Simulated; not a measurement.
# C2H5AlGe: single points with varied inputs, part 2 of 2

Gaussian basis; the settings change from run to run.

**6. PBEsol/def2-mTZVP**

Set apart from the defaults: atoms shaken by 0.15 Å, a grid of angular degree 47, a point charge of 2.00 e beside it, D3(BJ) dispersion, relativity set to scalar.

in.yaml reads:

```yaml
crystal:
  periodic: [false, false, false]
  atoms:
    - {symbol: Ge, position_ang: [-0.594702, 1.299335, -1.337137]}
    - {symbol: Al, position_ang: [-0.075224, -0.117294, 0.198646]}
    - {symbol: C, position_ang: [-0.517350, -1.678407, 1.330491]}
    - {symbol: C, position_ang: [0.991562, -1.581730, 1.073632]}
    - {symbol: H, position_ang: [0.859658, 1.588492, -2.623949]}
    - {symbol: H, position_ang: [-0.080991, 2.943954, -0.785849]}
    - {symbol: H, position_ang: [-1.660503, 1.546531, -1.907563]}
    - {symbol: H, position_ang: [-0.682376, -2.056936, 2.198513]}
    - {symbol: H, position_ang: [1.928710, -2.190433, 1.390957]}
basis:
  gaussian: {orbitals: def2-mTZVP, final_grid: {core_spheres: 20, valence_spheres: 16, degree: 47}, point_charges: [{charge: 2.00, position_ang: [5.583, 0.350, 0.958]}]}
hamiltonian: {xc: {name: PBEsol}, dispersion: d3bj, pseudopotentials: {relativity: scalar}}
```

Started as:

```sh
$ dft run in.yaml --threads 2 --pin off --events-out ev --progress --plain --max-ram 4352MiB
```

The program printed:

```text
Functional definition: PBEsol
  name "PBEsol"
  cite "Perdew et al., Phys. Rev. Lett. 100, 136406 (2008) doi:10.1103/PhysRevLett.100.136406"
  cite "Perdew, Burke & Ernzerhof, Phys. Rev. Lett. 77, 3865 (1996) doi:10.1103/PhysRevLett.77.3865"
  parent pbesol
  exchange = pbesol_x
  correlation = pbesol_c
1162 factors; their error is unknown
mean field evaluation 1: about -65653.0505 eV, gradient 6.6e1 eV
mean field evaluation 2: about -65538.8131 eV, gradient 1.6e2 eV
mean field evaluation 4: about -65661.1130 eV, gradient 3.2e1 eV
mean field evaluation 8: about -65664.3967 eV, gradient 1.1e0 eV
mean field evaluation 16: about -65664.3620 eV, gradient 2.1e-3 eV
mean field -65664.36195583 eV, -2413.1207929738 hartree, gradient 1.2e-5 eV, S^2 0.000000; 0 other end points of the search recorded, 0 dependent functions left out
reference -65664.36200105 eV, -2413.1207946355 hartree; 31, 31 occupied and 80, 80 virtual orbitals, 1162 factors
Total energy: -65664.44858179 eV, -2413.1239764190 hartree
Relativity: scalar
```

Wall time 3.2 s (2 threads of Arm Neoverse V1, shared host).

**7. RPA/def2-TZVP**

Set apart from the defaults: coordinates scaled by 1.25, correlated electrons set to outside_noble_gas, high accuracy.

in.yaml reads:

```yaml
crystal:
  periodic: [false, false, false]
  atoms:
    - {symbol: Ge, position_ang: [-0.490692, 1.983330, -1.719948]}
    - {symbol: Al, position_ang: [0.081048, -0.311875, 0.235212]}
    - {symbol: C, position_ang: [-0.330736, -1.923535, 1.858045]}
    - {symbol: C, position_ang: [1.309958, -1.904138, 1.399479]}
    - {symbol: H, position_ang: [0.689689, 1.920127, -3.234969]}
    - {symbol: H, position_ang: [-0.230374, 3.669551, -0.832712]}
    - {symbol: H, position_ang: [-2.301045, 1.921783, -2.361269]}
    - {symbol: H, position_ang: [-0.939439, -2.725835, 2.773215]}
    - {symbol: H, position_ang: [2.322342, -2.687282, 1.861572]}
basis:
  gaussian: {orbitals: def2-TZVP}
hamiltonian: {xc: {name: PBE0}}
correlation: {method: rpa, electrons: outside_noble_gas}
accuracy: high
```

Launched as before.

The program printed, shortened:

```text
Functional definition: PBE0
  name "PBE0"
  cite "Adamo & Barone, J. Chem. Phys. 110, 6158 (1999) doi:10.1063/1.478522"
  cite "Perdew, Burke & Ernzerhof, Phys. Rev. Lett. 77, 3865 (1996) doi:10.1103/PhysRevLett.77.3865"
  parent pbe
[...]
3112 factors; integrals over basis functions are off by at most 3.1e-8 eV
[...]
mean field -65248.48675978 eV, -2397.8376614092 hartree, gradient 1.9e-8 eV, S^2 0.000000; 0 other end points of the search recorded, 0 dependent functions left out
21 core orbitals not correlated: weight in the atoms' cores, before any rotation towards them, 1.000 or more for the frozen orbitals, at most 0.000 for the correlated occupied ones
reference -65185.06696642 eV, -2395.5070269905 hartree; 10, 10 occupied and 146, 146 virtual orbitals, 3112 factors
Total energy: -65208.27241543 eV, -2396.3598115124 hartree
```

Wall time 31 s (2 threads of Arm Neoverse V1, shared host); peak memory 0.98 GiB.

**8. BLYP/cc-pVTZ-DK**

This run has atoms shaken by 0.15 Å, density fitting with cc-pVTZ-jkfit.

in.yaml reads:

```yaml
crystal:
  periodic: [false, false, false]
  atoms:
    - {symbol: Ge, position_ang: [-0.187246, 1.531260, -1.548366]}
    - {symbol: Al, position_ang: [-0.065792, -0.119800, 0.499901]}
    - {symbol: C, position_ang: [-0.042693, -1.557541, 1.476043]}
    - {symbol: C, position_ang: [0.736482, -1.439871, 0.774818]}
    - {symbol: H, position_ang: [0.824183, 1.535566, -2.727082]}
    - {symbol: H, position_ang: [-0.302965, 3.150630, -0.629611]}
    - {symbol: H, position_ang: [-1.919206, 1.472066, -2.037543]}
    - {symbol: H, position_ang: [-1.170033, -2.264184, 2.287439]}
    - {symbol: H, position_ang: [2.100919, -1.848628, 1.589613]}
basis:
  gaussian: {orbitals: cc-pVTZ-DK, fitting: {mean_field: cc-pVTZ-jkfit}}
hamiltonian: {xc: {name: BLYP}}
```

The command is unchanged.

The program printed:

```text
Functional definition: BLYP
  name "BLYP"
  cite "Becke, Phys. Rev. A 38, 3098 (1988) doi:10.1103/PhysRevA.38.3098"
  cite "Lee, Yang & Parr, Phys. Rev. B 37, 785 (1988) doi:10.1103/PhysRevB.37.785"
  parameter beta = 0.0042
  parameter a = 0.04918
  parameter b = 0.132
  parameter c = 0.2533
  parameter d = 0.349
  exchange = b88_x(beta = beta)
  correlation = lyp_c(a = a, b = b, c = c, d = d)
636 factors; integrals over basis functions are off by at most 7.6e-1 eV
mean field evaluation 1: about -65838.1825 eV, gradient 1.1e2 eV
mean field evaluation 2: about -65591.5037 eV, gradient 2.2e2 eV
mean field evaluation 4: about -65842.9827 eV, gradient 5.7e1 eV
mean field evaluation 8: about -65866.3710 eV, gradient 7.5e0 eV
mean field evaluation 16: about -65866.6943 eV, gradient 6.1e-3 eV
mean field -65866.69432439 eV, -2420.5563703726 hartree, gradient 4.4e-5 eV, S^2 0.000000; 0 other end points of the search recorded, 0 dependent functions left out
reference -65866.69473146 eV, -2420.5563853318 hartree; 31, 31 occupied and 176, 176 virtual orbitals, 636 factors
Total energy: -65866.69473146 eV, -2420.5563853318 hartree
Relativity: scalar
```

Wall time 3.2 s (2 threads of Arm Neoverse V1, shared host).

**9. wB97X-V/cc-pVTZ-DK**

in.yaml reads:

```yaml
crystal:
  periodic: [false, false, false]
  atoms:
    - {symbol: Ge, position_ang: [-0.392553, 1.586664, -1.375958]}
    - {symbol: Al, position_ang: [0.064839, -0.249500, 0.188170]}
    - {symbol: C, position_ang: [-0.264589, -1.538828, 1.486436]}
    - {symbol: C, position_ang: [1.047966, -1.523310, 1.119583]}
    - {symbol: H, position_ang: [0.551751, 1.536101, -2.587975]}
    - {symbol: H, position_ang: [-0.184299, 2.935641, -0.666169]}
    - {symbol: H, position_ang: [-1.840836, 1.537427, -1.889015]}
    - {symbol: H, position_ang: [-0.751551, -2.180668, 2.218572]}
    - {symbol: H, position_ang: [1.857873, -2.149826, 1.489257]}
basis:
  gaussian: {orbitals: cc-pVTZ-DK}
hamiltonian: {xc: {name: wB97X-V}}
```

The command is unchanged.

The program printed, shortened:

```text
Functional definition: wB97X-V
  name "wB97X-V"
  cite "Mardirossian & Head-Gordon, Phys. Chem. Chem. Phys. 16, 9904 (2014) doi:10.1039/C3CP54374A"
  cite "Becke, J. Chem. Phys. 107, 8554 (1997) doi:10.1063/1.475007"
  cite "Vydrov & Van Voorhis, J. Chem. Phys. 133, 244103 (2010) doi:10.1063/1.3521275"
[...]
      + integral(e_c_pw_opposite_spin*poly(b97_u_opposite, cos0, cos1)) + vv10(b, c)
1317 factors; their error is unknown
317 factors; integrals over basis functions are off by at most 9.6e-6 eV
[...]
mean field -65869.22608447 eV, -2420.6494108391 hartree, gradient 1.5e-5 eV, S^2 0.000000; 0 other end points of the search recorded, 0 dependent functions left out
reference -65869.22608210 eV, -2420.6494107522 hartree; 31, 31 occupied and 176, 176 virtual orbitals, 1317 factors
Total energy: -65869.22608210 eV, -2420.6494107522 hartree
Relativity: scalar
```

Run time: 14 s. Hardware: 2 threads of Arm Neoverse V1, shared host; peak memory 0.53 GiB.

**10. MP2/def2-mTZVPP**

Changes to in.yaml since step 9:

```diff
@@ -13,3 +13,5 @@
 basis:
-  gaussian: {orbitals: cc-pVTZ-DK}
-hamiltonian: {xc: {name: wB97X-V}}
+  gaussian: {orbitals: def2-mTZVPP}
+hamiltonian: {xc: {name: HF}}
+correlation: {method: mp2}
+output: {forces: true}
```

Launched as before.

The program printed, shortened:

```text
Functional definition: HF
  name "HF"
  cite "Fock, Z. Phys. 61, 126 (1930) doi:10.1007/BF01340294"
  parent pbe
[...]
1132 factors; integrals over basis functions are off by at most 8.9e-4 eV
[...]
mean field -65195.07049738 eV, -2395.8746499728 hartree, gradient 1.3e-6 eV, S^2 0.000000; 0 other end points of the search recorded, 0 dependent functions left out
16 core orbitals not correlated: weight in the atoms' cores, before any rotation towards them, 1.000 or more for the frozen orbitals, at most 0.000 for the correlated occupied ones
reference -65195.07049738 eV, -2395.8746499728 hartree; 15, 15 occupied and 90, 90 virtual orbitals, 1132 factors
second order -14.80308902 eV of doubles, -0.00000000 eV of singles
[...]
Total energy: -65209.87358640 eV, -2396.4186534604 hartree
Atom 0 at    -0.392553     1.586664    -1.375958 Å, force    -0.059712     0.271282    -0.205301 eV/Å
Atom 1 at     0.064839    -0.249500     0.188170 Å, force    -0.081390     0.303365    -0.279083 eV/Å
Atom 2 at    -0.264589    -1.538828     1.486436 Å, force    -0.546023    -0.252648     0.386394 eV/Å
Atom 3 at     1.047966    -1.523310     1.119583 Å, force     0.672203    -0.237242     0.044963 eV/Å
Atom 4 at     0.551751     1.536101    -2.587975 Å, force    -0.213781     0.014397     0.262741 eV/Å
Atom 5 at    -0.184299     2.935641    -0.666169 Å, force    -0.048562    -0.286547    -0.165114 eV/Å
Atom 6 at    -1.840836     1.537427    -1.889015 Å, force     0.321886     0.014021     0.106661 eV/Å
Atom 7 at    -0.751551    -2.180668     2.218572 Å, force     0.053020     0.087530    -0.096639 eV/Å
Atom 8 at     1.857873    -2.149826     1.489257 Å, force    -0.097643     0.085843    -0.054622 eV/Å
Dipole moment:    -0.033359     0.124671    -0.113398 e Å
```

Run time: 4.1 s. Hardware: 2 threads of Arm Neoverse V1, shared host.

Largest force 0.715 eV/Å, dipole 0.83 D.

**11. All runs side by side**

| level | charge | multiplicity | geometry | functions | energy (eV) | time |
| --- | --- | --- | --- | --- | --- | --- |
| PBE-QIDH/cc-pVTZ | 0 | 1 | shaken | 207 | -65245.207 | 9 s |
| RPBE/def2-mTZVPP | 0 | 1 | shaken | 121 | -65267.158 | 2.1 s |
| wB97M-V/def2-SVP | 1 | 2 | relaxed | 103 | -65244.358 | 27 s |
| B3LYP5/def2-TZVPD | 0 | 1 | shaken, point charge | 216 | -65264.831 | 6 s |
| PBEsol/def2-mTZVP | 0 | 1 | shaken, point charge | 111 | -65664.449 | 3.2 s |
| RPA/def2-TZVP | 0 | 1 | scaled | 177 | -65208.272 | 31 s |
| BLYP/cc-pVTZ-DK | 0 | 1 | shaken | 207 | -65866.695 | 3.2 s |
| wB97X-V/cc-pVTZ-DK | 0 | 1 | relaxed | 207 | -65869.226 | 14 s |
| MP2/def2-mTZVPP | 0 | 1 | relaxed | 121 | -65209.874 | 4.1 s |

**12. Results**

What follows sums up all 2 parts.

```
                                         quantity                    value
                                             runs                        9
                                         quickest  RPBE/def2-mTZVPP, 2.1 s
                                          slowest      RPA/def2-TZVP, 31 s
spread of total energies, same state and geometry                 659.4 eV
```

In words: RPA/def2-TZVP took 14 times as long as RPBE/def2-mTZVPP. The jobs differ in tasks and options as well as level. The totals spread over 659 eV; they can't be compared across methods or bases. Some of these runs are scalar-relativistic and others not, which shifts the totals of all-electron atoms past neon by eV; core potentials, where a basis has them, take the core out of the total altogether. At the PBE0-D4/def2-TZVP geometry and in the same state, runs without warnings or point charges leave forces up to 0.72 eV/Å (MP2/def2-mTZVPP), against 3.5 eV/Å where the atoms were moved.
